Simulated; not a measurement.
# CH5ClGaN: single points with varied inputs, part 2 of 2

Gaussian basis; the settings change from run to run. The steps go on from the part before.

## (7) B2GP-PLYP/aug-cc-pVTZ

Set apart from the defaults: atoms shaken by 0.15 Å.

Contents of in.yaml:

```yaml
crystal:
  periodic: [false, false, false]
  atoms:
    - {symbol: C, position_ang: [0.264530, 1.636479, -0.700037]}
    - {symbol: Ga, position_ang: [-0.100562, -0.401981, 0.010125]}
    - {symbol: N, position_ang: [-0.320697, -0.917500, 1.627184]}
    - {symbol: Cl, position_ang: [0.422887, -2.122568, -1.600106]}
    - {symbol: H, position_ang: [-0.777561, 1.726667, -1.548956]}
    - {symbol: H, position_ang: [0.903069, 1.503944, -1.196373]}
    - {symbol: H, position_ang: [-0.152540, 1.855495, -0.141246]}
    - {symbol: H, position_ang: [-0.684337, -0.313127, 2.287942]}
    - {symbol: H, position_ang: [-0.443399, -2.125967, 1.489745]}
basis:
  gaussian: {orbitals: aug-cc-pVTZ}
hamiltonian: {xc: {name: B2GP-PLYP}}
output: {forces: true}
```

The run is started by

```console
$ dft run in.yaml --threads 4 --pin off --events-out ev --progress --plain --max-ram 10444MiB
```

What it wrote, shortened:

```text
Functional definition: B2GP-PLYP
  name "B2GP-PLYP"
  cite "Karton, Tarnopolsky, Lamère, Schatz & Martin, J. Phys. Chem. A 112, 12868 (2008) doi:10.1021/jp801805p"
  cite "Becke, Phys. Rev. A 38, 3098 (1988) doi:10.1103/PhysRevA.38.3098"
  cite "Lee, Yang & Parr, Phys. Rev. B 37, 785 (1988) doi:10.1103/PhysRevB.37.785"
[...]
1818 factors; integrals over basis functions are off by at most 7.5e-4 eV
[...]
mean field -67473.67747079 eV, -2479.6119117501 hartree, gradient 7.4e-6 eV, S^2 0.000000; 0 other end points of the search recorded, 0 dependent functions left out
16 core orbitals not correlated: weight in the atoms' cores, before any rotation towards them, 1.000 or more for the frozen orbitals, at most 0.000 for the correlated occupied ones
reference -67473.67761809 eV, -2479.6119171634 hartree; 17, 17 occupied and 283, 283 virtual orbitals, 1818 factors
second order -24.53814663 eV of doubles, -0.00000000 eV of singles
[...]
Total energy: -67482.51135087 eV, -2479.9365508556 hartree
Atom 0 at     0.264530     1.636479    -0.700037 Å, force    -1.355410   -12.686501   -19.956481 eV/Å
Atom 1 at    -0.100562    -0.401981     0.010125 Å, force     1.551529     1.498481    -5.243187 eV/Å
Atom 2 at    -0.320697    -0.917500     1.627184 Å, force     0.571203    -6.711347    -0.948921 eV/Å
Atom 3 at     0.422887    -2.122568    -1.600106 Å, force    -0.516965     1.305997     1.497938 eV/Å
Atom 4 at    -0.777561     1.726667    -1.548956 Å, force     3.056118    -0.539843     1.948192 eV/Å
Atom 5 at     0.903069     1.503944    -1.196373 Å, force    16.939086    -1.771387   -11.301083 eV/Å
Atom 6 at    -0.152540     1.855495    -0.141246 Å, force   -19.034103    13.722744    30.106120 eV/Å
Atom 7 at    -0.684337    -0.313127     2.287942 Å, force    -1.187597     0.159590     2.022203 eV/Å
Atom 8 at    -0.443399    -2.125967     1.489745 Å, force    -0.023860     5.022266     1.875219 eV/Å
Dipole moment:    -0.332206     0.451802     0.647062 e Å
```

Run time: 24 s. Hardware: 4 threads of Arm Neoverse V2, shared host; peak memory 1.3 GiB.

Largest force 38.171 eV/Å, dipole 4.11 D.

## (8) r2SCAN/ANO-RCC-VTZP

This run has multiplicity 3, restricted open-shell orbitals, atoms shaken by 0.15 Å.

Contents of in.yaml:

```yaml
crystal:
  periodic: [false, false, false]
  atoms:
    - {symbol: C, position_ang: [0.067639, 1.616862, -0.948088]}
    - {symbol: Ga, position_ang: [-0.101801, -0.564842, -0.303918]}
    - {symbol: N, position_ang: [-0.155813, -1.296581, 1.424045]}
    - {symbol: Cl, position_ang: [0.372275, -2.178660, -1.591201]}
    - {symbol: H, position_ang: [-0.723779, 1.373741, -1.412280]}
    - {symbol: H, position_ang: [1.115946, 1.768200, -1.232650]}
    - {symbol: H, position_ang: [-0.386885, 1.952196, -0.103847]}
    - {symbol: H, position_ang: [-0.676335, -0.672020, 2.121038]}
    - {symbol: H, position_ang: [-0.048299, -2.222217, 1.622370]}
basis:
  gaussian: {orbitals: ANO-RCC-VTZP}
magnetization: {spin_polarized: false, initial_magnetization: 2}
hamiltonian: {xc: {name: r2SCAN}}
output: {forces: true}
```

The command is unchanged.

What it wrote, shortened:

```text
Functional definition: r2SCAN
  name "r2SCAN"
  cite "Furness, Kaplan, Ning, Perdew & Sun, J. Phys. Chem. Lett. 11, 8208 (2020) doi:10.1021/acs.jpclett.0c02405"
  cite "Furness, Kaplan, Ning, Perdew & Sun, J. Phys. Chem. Lett. 11, 9248 (2020) doi:10.1021/acs.jpclett.0c03077"
  parent r2scan
[...]
1512 factors; their error is unknown
[...]
mean field -68062.46567279 eV, -2501.2494790789 hartree, gradient 4.0e-6 eV, S^2 2.000000; 14 other end points of the search recorded, 0 dependent functions left out
[...]
reference -68062.46572081 eV, -2501.2494808436 hartree; 34, 32 occupied and 173, 175 virtual orbitals, 1512 factors
Total energy: -68062.46572081 eV, -2501.2494808436 hartree
Relativity: scalar
Atom 0 at     0.067639     1.616862    -0.948088 Å, force     6.614334     1.821373     1.660906 eV/Å
Atom 1 at    -0.101801    -0.564842    -0.303918 Å, force    -2.232931    -1.025661     0.955563 eV/Å
Atom 2 at    -0.155813    -1.296581     1.424045 Å, force    -1.575379     5.018041     0.503187 eV/Å
Atom 3 at     0.372275    -2.178660    -1.591201 Å, force     0.786008    -0.713882    -0.947497 eV/Å
Atom 4 at    -0.723779     1.373741    -1.412280 Å, force    -4.743274    -2.212564    -5.127052 eV/Å
Atom 5 at     1.115946     1.768200    -1.232650 Å, force    -0.932649     0.226753    -0.129301 eV/Å
Atom 6 at    -0.386885     1.952196    -0.103847 Å, force     0.083463     1.521131     3.230980 eV/Å
Atom 7 at    -0.676335    -0.672020     2.121038 Å, force     1.266604    -1.802421    -1.150931 eV/Å
Atom 8 at    -0.048299    -2.222217     1.622370 Å, force     0.733823    -2.832770     1.004144 eV/Å
Dipole moment:     0.063248     0.507789     0.377708 e Å
```

It took 51 s on 4 threads of Arm Neoverse V2, shared host; peak memory 1 GiB.

Largest force 7.327 eV/Å, dipole 3.05 D.

## (9) B3LYP/def2-SVP

Set apart from the defaults: charge -1, multiplicity 2, coordinates scaled by 1.25, density fitting with def2-universal-jkfit, D4 dispersion, relativity set to scalar, high accuracy.

Contents of in.yaml:

```yaml
crystal:
  periodic: [false, false, false]
  atoms:
    - {symbol: C, position_ang: [0.148219, 1.677093, -0.986065]}
    - {symbol: Ga, position_ang: [0.138114, -0.641166, -0.249745]}
    - {symbol: N, position_ang: [-0.379237, -1.448172, 1.792014]}
    - {symbol: Cl, position_ang: [0.809558, -2.599308, -1.981632]}
    - {symbol: H, position_ang: [-0.681725, 1.822615, -2.058677]}
    - {symbol: H, position_ang: [1.406096, 2.027957, -1.380659]}
    - {symbol: H, position_ang: [-0.255958, 2.518326, 0.007223]}
    - {symbol: H, position_ang: [-0.724889, -0.740833, 2.770887]}
    - {symbol: H, position_ang: [-0.349675, -2.674512, 2.065154]}
basis:
  gaussian: {orbitals: def2-SVP, fitting: {mean_field: def2-universal-jkfit}}
total_charge: -1
magnetization: {spin_polarized: true, initial_magnetization: 1}
hamiltonian: {xc: {name: B3LYP}, dispersion: d4, pseudopotentials: {relativity: scalar}}
accuracy: high
output: {forces: true}
```

Same command.

What it wrote, shortened:

```text
Functional definition: B3LYP
  name "B3LYP"
  cite "Stephens, Devlin, Chabalowski & Frisch, J. Phys. Chem. 98, 11623 (1994) doi:10.1021/j100096a001"
  cite "Becke, Phys. Rev. A 38, 3098 (1988) doi:10.1103/PhysRevA.38.3098"
  cite "Lee, Yang & Parr, Phys. Rev. B 37, 785 (1988) doi:10.1103/PhysRevB.37.785"
  cite "Vosko, Wilk & Nusair, Can. J. Phys. 58, 1200 (1980) doi:10.1139/p80-159"
[...]
636 factors; integrals over basis functions are off by at most 4.0e-1 eV
[...]
mean field -67940.14574155 eV, -2496.7543045171 hartree, gradient 3.1e-8 eV, S^2 0.757102; 0 other end points of the search recorded, 0 dependent functions left out
[...]
reference -67940.14578757 eV, -2496.7543062084 hartree; 34, 33 occupied and 69, 70 virtual orbitals, 636 factors
Total energy: -67940.42976123 eV, -2496.7647420477 hartree
Relativity: scalar
Atom 0 at     0.148219     1.677093    -0.986065 Å, force     0.052232     2.636391    -0.937578 eV/Å
Atom 1 at     0.138114    -0.641166    -0.249745 Å, force    -0.197736    -0.717983     0.902587 eV/Å
Atom 2 at    -0.379237    -1.448172     1.792014 Å, force    -0.536991    -0.886999     2.128749 eV/Å
Atom 3 at     0.809558    -2.599308    -1.981632 Å, force    -0.221534     0.649184     0.571815 eV/Å
Atom 4 at    -0.681725     1.822615    -2.058677 Å, force     2.463935    -0.259775     3.169821 eV/Å
Atom 5 at     1.406096     2.027957    -1.380659 Å, force    -3.752281    -0.870218     1.146800 eV/Å
Atom 6 at    -0.255958     2.518326     0.007223 Å, force     1.202555    -2.277642    -3.027439 eV/Å
Atom 7 at    -0.724889    -0.740833     2.770887 Å, force     1.220506    -2.943175    -3.321503 eV/Å
Atom 8 at    -0.349675    -2.674512     2.065154 Å, force    -0.230687     4.670217    -0.633250 eV/Å
Dipole moment:    -0.096603     0.344711     0.228164 e Å
```

Wall time 3.3 s (4 threads of Arm Neoverse V2, shared host).

Largest force 4.719 eV/Å, ⟨S²⟩ 0.757.

## (10) PBE0-DH/aug-cc-pVTZ

This run has charge +1, multiplicity 2.

Contents of in.yaml:

```yaml
crystal:
  periodic: [false, false, false]
  atoms:
    - {symbol: C, position_ang: [0.118575, 1.341674, -0.788852]}
    - {symbol: Ga, position_ang: [0.110491, -0.512933, -0.199796]}
    - {symbol: N, position_ang: [-0.303389, -1.158537, 1.433611]}
    - {symbol: Cl, position_ang: [0.647646, -2.079446, -1.585306]}
    - {symbol: H, position_ang: [-0.545380, 1.458092, -1.646942]}
    - {symbol: H, position_ang: [1.124877, 1.622366, -1.104527]}
    - {symbol: H, position_ang: [-0.204767, 2.014661, 0.005779]}
    - {symbol: H, position_ang: [-0.579911, -0.592666, 2.216709]}
    - {symbol: H, position_ang: [-0.279740, -2.139610, 1.652123]}
basis:
  gaussian: {orbitals: aug-cc-pVTZ}
total_charge: 1
magnetization: {spin_polarized: true, initial_magnetization: 1}
hamiltonian: {xc: {name: PBE0-DH}}
output: {forces: true}
```

Launched as before.

What it wrote, shortened:

```text
Functional definition: PBE0-DH
  name "PBE0-DH"
  cite "Brémond & Adamo, J. Chem. Phys. 135, 024106 (2011) doi:10.1063/1.3604569"
  cite "Perdew, Burke & Ernzerhof, Phys. Rev. Lett. 77, 3865 (1996) doi:10.1103/PhysRevLett.77.3865"
[...]
1814 factors; integrals over basis functions are off by at most 1.1e-3 eV
[...]
mean field -67484.20495614 eV, -2479.9987897012 hartree, gradient 2.1e-6 eV, S^2 0.756124; 1 other end points of the search recorded, 0 dependent functions left out
16 core orbitals not correlated: weight in the atoms' cores, before any rotation towards them, 1.000 or more for the frozen orbitals, at most 0.000 for the correlated occupied ones
reference -67484.20498329 eV, -2479.9987906988 hartree; 17, 16 occupied and 283, 284 virtual orbitals, 1814 factors
second order -23.68128717 eV of doubles, -0.00000000 eV of singles
[...]
Total energy: -67487.16514418 eV, -2480.1075746053 hartree
Atom 0 at     0.118575     1.341674    -0.788852 Å, force    -0.151018     0.020880     0.503791 eV/Å
Atom 1 at     0.110491    -0.512933    -0.199796 Å, force     1.210868     1.277211    -4.586091 eV/Å
Atom 2 at    -0.303389    -1.158537     1.433611 Å, force    -0.529987    -1.008834     2.144250 eV/Å
Atom 3 at     0.647646    -2.079446    -1.585306 Å, force    -0.333327     0.460227     1.015529 eV/Å
Atom 4 at    -0.545380     1.458092    -1.646942 Å, force     0.034191    -0.170047     0.117380 eV/Å
Atom 5 at     1.124877     1.622366    -1.104527 Å, force    -0.065392    -0.170803     0.082954 eV/Å
Atom 6 at    -0.204767     2.014661     0.005779 Å, force     0.049358    -0.005137    -0.148002 eV/Å
Atom 7 at    -0.579911    -0.592666     2.216709 Å, force    -0.188768     0.227468     0.584966 eV/Å
Atom 8 at    -0.279740    -2.139610     1.652123 Å, force    -0.025925    -0.630966     0.285223 eV/Å
Dipole moment:    -0.442436     0.193025     1.476910 e Å
```

Wall time 65 s (4 threads of Arm Neoverse V2, shared host); peak memory 1.9 GiB.

Largest force 4.912 eV/Å, ⟨S²⟩ 0.756.

## (11) All runs side by side

| level | charge | multiplicity | geometry | functions | energy (eV) | time |
| --- | --- | --- | --- | --- | --- | --- |
| PBE/def2-SVP | 0 | 1 | scaled | 103 | -67482.362 | 0.6 s |
| r2SCAN0/cc-pVTZ | 0 | 1 | scaled, point charge | 207 | -67508.119 | 4 s |
| revPBE0/def2-mTZVP | 0 | 1 | relaxed | 111 | -67505.935 | 1.9 s |
| B2GP-PLYP/aug-cc-pVDZ | 0 | 1 | relaxed | 154 | -67487.760 | 13 s |
| B2PLYP/STO-3G | 0 | 1 | relaxed | 42 | -66709.061 | 3 s |
| B2GP-PLYP/aug-cc-pVTZ | 0 | 1 | shaken | 316 | -67482.511 | 24 s |
| r2SCAN/ANO-RCC-VTZP | 0 | 3 | shaken | 207 | -68062.466 | 51 s |
| B3LYP/def2-SVP | -1 | 2 | scaled | 103 | -67940.430 | 3.3 s |
| PBE0-DH/aug-cc-pVTZ | 1 | 2 | relaxed | 316 | -67487.165 | 65 s |

## (12) Results

The summary covers parts 1 to 2.

```
                                         quantity                      value
                                             runs                          9
                                         quickest        PBE/def2-SVP, 0.6 s
                                          slowest  PBE0-DH/aug-cc-pVTZ, 65 s
spread of total energies, same state and geometry                   796.9 eV
                  dipole, same state and geometry             2.89 to 3.56 D
```

**Reading.** PBE0-DH/aug-cc-pVTZ took 108 times as long as PBE/def2-SVP. The jobs differ in tasks and options as well as level. Total energies at one charge and spin differ by 797 eV between levels, so only differences within one level mean anything. At the PBE0-D4/def2-TZVP geometry and in the same state, runs without warnings or point charges leave forces up to 8.42 eV/Å (B2PLYP/STO-3G), against 38.2 eV/Å where the atoms were moved.
